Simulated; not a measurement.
## LiEuS2 under changes of volume

One of the cells (21.880 Å³/atom); the others are scaled copies at fixed shape and fractional positions:

```xyz
4
Lattice="3.9982 0.0000 0.0000 0.0000 3.9982 0.0000 0.0000 0.0000 5.4750" Properties=species:S:1:pos:R:3 pbc="T T T"
Eu    1.9991    1.9991    2.7375
S     1.9991    1.9991    0.0000
S     0.0000    0.0000    2.7375
Li    0.0000    0.0000    0.0000
```

The cell comes from a database or a generator and needn't be the stable form of this composition.

- Program: an electronic-structure code
- Functional: PBE
- Potentials or basis: built-in PAW
- Cutoff: 420 eV (not typed: the program's choice for these potentials)
- k mesh: 7 × 7 × 5
- Occupations: fermi-dirac, width 0.05 eV
- Spin: collinear spin, ferromagnetic start
- Starting moments: [7.0, 0.0, 0.0, 0.0] μB

```tsv
volume (Å³/atom)	energy over the lowest point (meV/atom)	pressure (GPa)
20.567	13.32	3.6
21.005	5.48	2.2
21.442	?	?
21.880	0.00	-0.1
22.318	1.68	-1.1
22.755	5.91	-2.0
23.193	12.42	-2.7
```

Question: What does the run at 21.442 Å³/atom give?

Answer: Energy over the lowest point 1.16 meV/atom; pressure 1.0 GPa.

Worked out: A Birch-Murnaghan fit of order 3 (a polynomial in V^(-2/3)) to the other rows has its minimum at 21.83 Å³/atom with B0 = V·E''(V) = 52 GPa and B' = 4.4 at fixed shape and positions, which overstates the stiffness. It gives 1.16 meV/atom at 21.442 Å³/atom, against the run's 1.16, and -dE/dV = 1.0 GPa, against 1.0.

Energies are extrapolated to zero smearing.

Caveats: a cell with one magnetic atom can't hold antiferromagnetic order, which such compounds often take; without U or exact exchange the f levels are misplaced, which can shift volumes.

Time and hardware: 7 timed runs behind this (PBE single point; inputs of 4 atoms) took 7 to 8.4 s of wall time each (median 7.5 s), on 2 threads of Arm Neoverse V1. Launch command: `dft run input.yaml --threads 2 --pin off --max-ram 5120MiB --backend cpu --events-out ev --progress --plain --runs-dir out`. The hosts were shared with other jobs. The program was a development build.
